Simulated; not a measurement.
**CH₅GaSe: a spread of methods and bases**

How do the results and run time of CH₅GaSe respond when the settings are drawn wide?

The runs use an electronic-structure code, Gaussian basis; the settings change from run to run.

### Step 1. The geometry

The structure was relaxed beforehand with PBE0-D4 in a triple-zeta def2 set.

SMILES `[CH3][GaH][SeH]`, 8 atoms, charge 0, spin multiplicity 1.

Atoms are counted from 1 here; the program's logs count them from 0.

Bond lengths: C1–Ga2 1.960 Å, C1–H4 1.092 Å, C1–H5 1.090 Å, C1–H6 1.093 Å, Ga2–Se3 2.332 Å, Ga2–H7 1.565 Å, Se3–H8 1.469 Å. Angles: Ga2–C1–H4 110.4°, Ga2–C1–H5 111.8°, Ga2–C1–H6 109.4°, H4–C1–H5 109.2°, H4–C1–H6 107.5°, H5–C1–H6 108.5°, C1–Ga2–Se3 120.0°, C1–Ga2–H7 126.4°, Se3–Ga2–H7 113.6°, Ga2–Se3–H8 93.7°.

### Step 2. wB97X/cc-pVTZ-DK

Set apart from the defaults: high accuracy.

Input file in.yaml:

```yaml
crystal:
  periodic: [false, false, false]
  atoms:
    - {symbol: C, position_ang: [-0.715227, 0.833591, -0.426816]}
    - {symbol: Ga, position_ang: [0.910577, -0.247156, -0.250147]}
    - {symbol: Se, position_ang: [1.020176, -1.932821, 1.357405]}
    - {symbol: H, position_ang: [-0.461667, 1.891923, -0.517595]}
    - {symbol: H, position_ang: [-1.384970, 0.697808, 0.422344]}
    - {symbol: H, position_ang: [-1.246758, 0.542937, -1.337114]}
    - {symbol: H, position_ang: [2.211482, -0.116743, -1.110814]}
    - {symbol: H, position_ang: [-0.333612, -1.669539, 1.862747]}
basis:
  gaussian: {orbitals: cc-pVTZ-DK}
hamiltonian: {xc: {name: wB97X}}
accuracy: high
output: {forces: true}
```

Started as:

```sh
dft run in.yaml --threads 4 --pin off --events-out ev --progress --plain --max-ram 10444MiB
```

Output:

```text
Functional definition: wB97X
  name "wB97X"
  cite "Chai & Head-Gordon, J. Chem. Phys. 128, 084106 (2008) doi:10.1063/1.2834918"
  cite "Becke, J. Chem. Phys. 107, 8554 (1997) doi:10.1063/1.475007"
  parameter omega = 0.3/bohr
  parameter cx = 0.157706
  parameter cx1 = 0.726479
  parameter cx2 = 1.04760
  parameter cx3 = -5.70635
  parameter cx4 = 13.2794
  parameter css1 = -4.33879
  parameter css2 = 18.2308
  parameter css3 = -31.7430
  parameter css4 = 17.2901
  parameter cos1 = 2.37031
  parameter cos2 = -11.3995
  parameter cos3 = 6.58405
  parameter cos4 = -3.78132
  # The coefficients of nought are those of the uniform gas.
  exchange = spin_sum(e_x_unif_sr(omega)*poly(b97_u_x, 1 - cx, cx1, cx2, cx3, cx4)) + cx*exact_x_sr(omega)
      + exact_x_lr(omega)
  correlation = spin_sum(e_c_pw_same_spin*poly(b97_u_same, 1, css1, css2, css3, css4))
      + integral(e_c_pw_opposite_spin*poly(b97_u_opposite, 1, cos1, cos2, cos3, cos4))
3156 factors; integrals over basis functions are off by at most 4.9e-9 eV
469 factors; integrals over basis functions are off by at most 2.2e-9 eV
mean field evaluation 1: about -120136.8729 eV, gradient 4.0e1 eV
mean field evaluation 2: about -120138.2203 eV, gradient 3.2e1 eV
mean field evaluation 4: about -120140.2648 eV, gradient 1.1e0 eV
mean field evaluation 8: about -120140.2927 eV, gradient 6.4e-2 eV
mean field evaluation 16: about -120140.2927 eV, gradient 5.4e-5 eV
mean field -120140.29271117 eV, -4415.0743231204 hartree, gradient 2.9e-8 eV, S^2 0.000000; 0 other end points of the search recorded, 0 dependent functions left out
the calculation of the forces begins
reference -120140.29270787 eV, -4415.0743229989 hartree; 38, 38 occupied and 148, 148 virtual orbitals, 3156 factors
Total energy: -120140.29270787 eV, -4415.0743229989 hartree
Relativity: scalar
Atom 0 at    -0.715227     0.833591    -0.426816 Å, force     0.114532    -0.067392    -0.005973 eV/Å
Atom 1 at     0.910577    -0.247156    -0.250147 Å, force     0.045323    -0.011861    -0.010448 eV/Å
Atom 2 at     1.020176    -1.932821     1.357405 Å, force    -0.145380     0.162797    -0.079193 eV/Å
Atom 3 at    -0.461667     1.891923    -0.517595 Å, force    -0.019117    -0.071594     0.006791 eV/Å
Atom 4 at    -1.384970     0.697808     0.422344 Å, force     0.040488     0.007465    -0.049479 eV/Å
Atom 5 at    -1.246758     0.542937    -1.337114 Å, force     0.038649     0.020710     0.061716 eV/Å
Atom 6 at     2.211482    -0.116743    -1.110814 Å, force    -0.211719    -0.015642     0.130322 eV/Å
Atom 7 at    -0.333612    -1.669539     1.862747 Å, force     0.137223    -0.024483    -0.053737 eV/Å
Dipole moment:    -0.234361     0.273312    -0.142369 e Å
```

Wall time 16 s (4 threads of Intel Xeon 6975P-C, shared host); peak memory 1.4 GiB.

Largest force 0.249 eV/Å, dipole 1.86 D.

### Step 3. BHLYP/def2-TZVP

Options: charge +1, multiplicity 2, restricted open-shell orbitals, coordinates scaled by 1.12.

Input file in.yaml:

```yaml
crystal:
  periodic: [false, false, false]
  atoms:
    - {symbol: C, position_ang: [-0.801054, 0.933622, -0.478033]}
    - {symbol: Ga, position_ang: [1.019846, -0.276815, -0.280165]}
    - {symbol: Se, position_ang: [1.142597, -2.164759, 1.520294]}
    - {symbol: H, position_ang: [-0.517067, 2.118953, -0.579707]}
    - {symbol: H, position_ang: [-1.551166, 0.781545, 0.473025]}
    - {symbol: H, position_ang: [-1.396369, 0.608090, -1.497568]}
    - {symbol: H, position_ang: [2.476860, -0.130752, -1.244111]}
    - {symbol: H, position_ang: [-0.373646, -1.869884, 2.086277]}
basis:
  gaussian: {orbitals: def2-TZVP}
total_charge: 1
magnetization: {spin_polarized: false, initial_magnetization: 1}
hamiltonian: {xc: {name: BHLYP}}
```

The command is unchanged.

Output:

```text
Functional definition: BHLYP
  name "BHLYP"
  cite "Becke, J. Chem. Phys. 98, 1372 (1993) doi:10.1063/1.464304"
  cite "Becke, Phys. Rev. A 38, 3098 (1988) doi:10.1103/PhysRevA.38.3098"
  cite "Lee, Yang & Parr, Phys. Rev. B 37, 785 (1988) doi:10.1103/PhysRevB.37.785"
  parameter a = 0.5
  exchange = (1 - a)*b88_x + a*exact_x
  correlation = lyp_c
1359 factors; their error is unknown
mean field evaluation 1: about -118825.9844 eV, gradient 5.6e1 eV
mean field evaluation 2: about -118813.5643 eV, gradient 6.9e1 eV
mean field evaluation 4: about -118833.6680 eV, gradient 8.6e0 eV
mean field evaluation 8: about -118833.9170 eV, gradient 2.7e-1 eV
mean field evaluation 16: about -118835.1644 eV, gradient 3.4e-4 eV
mean field evaluation 32: about -118808.1633 eV, gradient 3.7e1 eV
mean field -118835.16435363 eV, -4367.1117406283 hartree, gradient 4.0e-5 eV, S^2 0.750000; 4 other end points of the search recorded, 0 dependent functions left out
reference -118835.16453732 eV, -4367.1117473791 hartree; 38, 37 occupied and 119, 120 virtual orbitals, 1359 factors
Total energy: -118835.16453732 eV, -4367.1117473791 hartree
```

Run time: 3.7 s. Hardware: 4 threads of Intel Xeon 6975P-C, shared host; peak memory 0.67 GiB.

### Step 4. revPBE0/def2-TZVPD

Set apart from the defaults: multiplicity 3, D3(BJ) with three-body dispersion.

Input file in.yaml:

```yaml
crystal:
  periodic: [false, false, false]
  atoms:
    - {symbol: C, position_ang: [-0.715227, 0.833591, -0.426816]}
    - {symbol: Ga, position_ang: [0.910577, -0.247156, -0.250147]}
    - {symbol: Se, position_ang: [1.020176, -1.932821, 1.357405]}
    - {symbol: H, position_ang: [-0.461667, 1.891923, -0.517595]}
    - {symbol: H, position_ang: [-1.384970, 0.697808, 0.422344]}
    - {symbol: H, position_ang: [-1.246758, 0.542937, -1.337114]}
    - {symbol: H, position_ang: [2.211482, -0.116743, -1.110814]}
    - {symbol: H, position_ang: [-0.333612, -1.669539, 1.862747]}
basis:
  gaussian: {orbitals: def2-TZVPD}
magnetization: {spin_polarized: true, initial_magnetization: 2}
hamiltonian: {xc: {name: revPBE0}, dispersion: d3bjatm}
output: {forces: true}
```

The command is unchanged.

Output:

```text
Functional definition: revPBE0
  name "revPBE0"
  cite "Zhang & Yang, Phys. Rev. Lett. 80, 890 (1998) doi:10.1103/PhysRevLett.80.890"
  cite "Adamo & Barone, J. Chem. Phys. 110, 6158 (1999) doi:10.1063/1.478522"
  cite "Perdew, Burke & Ernzerhof, Phys. Rev. Lett. 77, 3865 (1996) doi:10.1103/PhysRevLett.77.3865"
  parameter a = 0.25
  parameter kappa = 1.245
  parameter beta = 0.06672455060314922
  exchange = (1 - a)*pbe_x(kappa = kappa, mu = beta*pi^2/3) + a*exact_x
  correlation = pbe_c(beta = beta)
1306 factors; their error is unknown
mean field evaluation 1: about -118826.8748 eV, gradient 4.0e1 eV
mean field evaluation 2: about -118803.2962 eV, gradient 6.4e1 eV
mean field evaluation 4: about -118834.0231 eV, gradient 6.9e0 eV
mean field evaluation 8: about -118834.2071 eV, gradient 2.0e-1 eV
mean field evaluation 16: about -118834.6542 eV, gradient 8.5e-3 eV
mean field evaluation 32: about -118834.6542 eV, gradient 3.8e-5 eV
mean field evaluation 64: about -118834.4735 eV, gradient 1.1e0 eV
mean field -118834.65422394 eV, -4367.0929937081 hartree, gradient 1.2e-5 eV, S^2 2.011315; 8 other end points of the search recorded, 0 dependent functions left out
the calculation of the forces begins
reference -118834.65428913 eV, -4367.0929961037 hartree; 39, 37 occupied and 154, 156 virtual orbitals, 1306 factors
Total energy: -118834.96047754 eV, -4367.1042483202 hartree
Atom 0 at    -0.715227     0.833591    -0.426816 Å, force    -0.445605    -0.097725    -0.046221 eV/Å
Atom 1 at     0.910577    -0.247156    -0.250147 Å, force     0.481514     1.959166    -2.036332 eV/Å
Atom 2 at     1.020176    -1.932821     1.357405 Å, force     0.123431    -1.577318     1.448765 eV/Å
Atom 3 at    -0.461667     1.891923    -0.517595 Å, force     0.074736    -0.041473     0.123510 eV/Å
Atom 4 at    -1.384970     0.697808     0.422344 Å, force    -0.126797     0.099842     0.044666 eV/Å
Atom 5 at    -1.246758     0.542937    -1.337114 Å, force    -0.059292     0.004137     0.080047 eV/Å
Atom 6 at     2.211482    -0.116743    -1.110814 Å, force     0.066833    -0.298806     0.246241 eV/Å
Atom 7 at    -0.333612    -1.669539     1.862747 Å, force    -0.114819    -0.047823     0.139324 eV/Å
Dipole moment:    -0.265097    -0.561800     0.679189 e Å
```

Run time: 9.5 s. Hardware: 4 threads of Intel Xeon 6975P-C, shared host; peak memory 0.88 GiB.

Largest force 2.867 eV/Å, dipole 4.42 D, ⟨S²⟩ 2.011.

### Step 5. PBE/aug-cc-pVTZ

This run has atoms shaken by 0.15 Å, finite nuclei, D3(BJ) with three-body dispersion.

Input file in.yaml:

```yaml
crystal:
  periodic: [false, false, false]
  atoms:
    - {symbol: C, position_ang: [-0.529102, 1.181942, -0.432495]}
    - {symbol: Ga, position_ang: [0.824096, -0.262184, -0.252724]}
    - {symbol: Se, position_ang: [1.069067, -2.121223, 1.234826]}
    - {symbol: H, position_ang: [-0.138725, 2.179498, -0.483175]}
    - {symbol: H, position_ang: [-1.284065, 0.831477, 0.192099]}
    - {symbol: H, position_ang: [-1.172181, 0.302696, -1.359988]}
    - {symbol: H, position_ang: [2.239859, 0.003089, -1.494575]}
    - {symbol: H, position_ang: [-0.278608, -1.862977, 1.867095]}
basis:
  gaussian: {orbitals: aug-cc-pVTZ, nuclear_model: gaussian}
hamiltonian: {xc: {name: PBE}, dispersion: d3bjatm}
```

The command is unchanged.

Output:

```text
Functional definition: PBE
  name "PBE"
  cite "Perdew, Burke & Ernzerhof, Phys. Rev. Lett. 77, 3865 (1996) doi:10.1103/PhysRevLett.77.3865"
  parent pbe
  parameter kappa = 0.804
  parameter beta = 0.06672455060314922
  exchange = pbe_x(kappa = kappa, mu = beta*pi^2/3)
  correlation = pbe_c(beta = beta)
1389 factors; their error is unknown
mean field evaluation 1: about -118814.8100 eV, gradient 7.6e1 eV
mean field evaluation 2: about -118782.0445 eV, gradient 1.1e2 eV
mean field evaluation 4: about -118826.5729 eV, gradient 2.0e1 eV
mean field evaluation 8: about -118827.5428 eV, gradient 1.1e-1 eV
mean field evaluation 16: about -118827.5194 eV, gradient 3.2e-4 eV
mean field -118827.51938186 eV, -4366.8307930980 hartree, gradient 7.3e-5 eV, S^2 0.000000; 0 other end points of the search recorded, 0 dependent functions left out
reference -118827.51945294 eV, -4366.8307957101 hartree; 38, 38 occupied and 241, 241 virtual orbitals, 1389 factors
Total energy: -118827.67081584 eV, -4366.8363581938 hartree
```

It took 1.8 s on 4 threads of Intel Xeon 6975P-C, shared host; peak memory 0.45 GiB.

### Step 6. RPBE/def2-SVP

This run has atoms shaken by 0.15 Å, D3(BJ) dispersion.

Input file in.yaml:

```yaml
crystal:
  periodic: [false, false, false]
  atoms:
    - {symbol: C, position_ang: [-0.801094, 0.948327, -0.444727]}
    - {symbol: Ga, position_ang: [0.796751, -0.196558, -0.311392]}
    - {symbol: Se, position_ang: [0.826189, -1.940254, 1.466217]}
    - {symbol: H, position_ang: [-0.268214, 1.619209, -0.651746]}
    - {symbol: H, position_ang: [-1.267447, 0.706104, 0.314211]}
    - {symbol: H, position_ang: [-1.274671, 0.372915, -1.330235]}
    - {symbol: H, position_ang: [2.031233, -0.113900, -1.143076]}
    - {symbol: H, position_ang: [-0.465495, -1.624291, 2.006369]}
basis:
  gaussian: {orbitals: def2-SVP}
hamiltonian: {xc: {name: RPBE}, dispersion: d3bj}
```

Launched as before.

Output:

```text
Functional definition: RPBE
  name "RPBE"
  cite "Hammer, Hansen & Nørskov, Phys. Rev. B 59, 7413 (1999) doi:10.1103/PhysRevB.59.7413"
  cite "Perdew, Burke & Ernzerhof, Phys. Rev. Lett. 77, 3865 (1996) doi:10.1103/PhysRevLett.77.3865"
  parameter kappa = 0.804
  parameter beta = 0.06672455060314922
  exchange = rpbe_x(kappa = kappa, mu = beta*pi^2/3)
  correlation = pbe_c(beta = beta)
1149 factors; their error is unknown
mean field evaluation 1: about -118812.4113 eV, gradient 6.9e1 eV
mean field evaluation 2: about -118787.6789 eV, gradient 1.1e2 eV
mean field evaluation 4: about -118822.9216 eV, gradient 9.5e0 eV
mean field evaluation 8: about -118823.2163 eV, gradient 2.1e-1 eV
mean field evaluation 16: about -118823.0919 eV, gradient 9.5e-5 eV
mean field -118823.09193247 eV, -4366.6680873340 hartree, gradient 1.9e-5 eV, S^2 0.000000; 0 other end points of the search recorded, 0 dependent functions left out
reference -118823.09196706 eV, -4366.6680886049 hartree; 38, 38 occupied and 65, 65 virtual orbitals, 1149 factors
Total energy: -118824.16632552 eV, -4366.7075705501 hartree
```

It took 0.45 s on 4 threads of Intel Xeon 6975P-C, shared host.

[end of part 1 of 2]
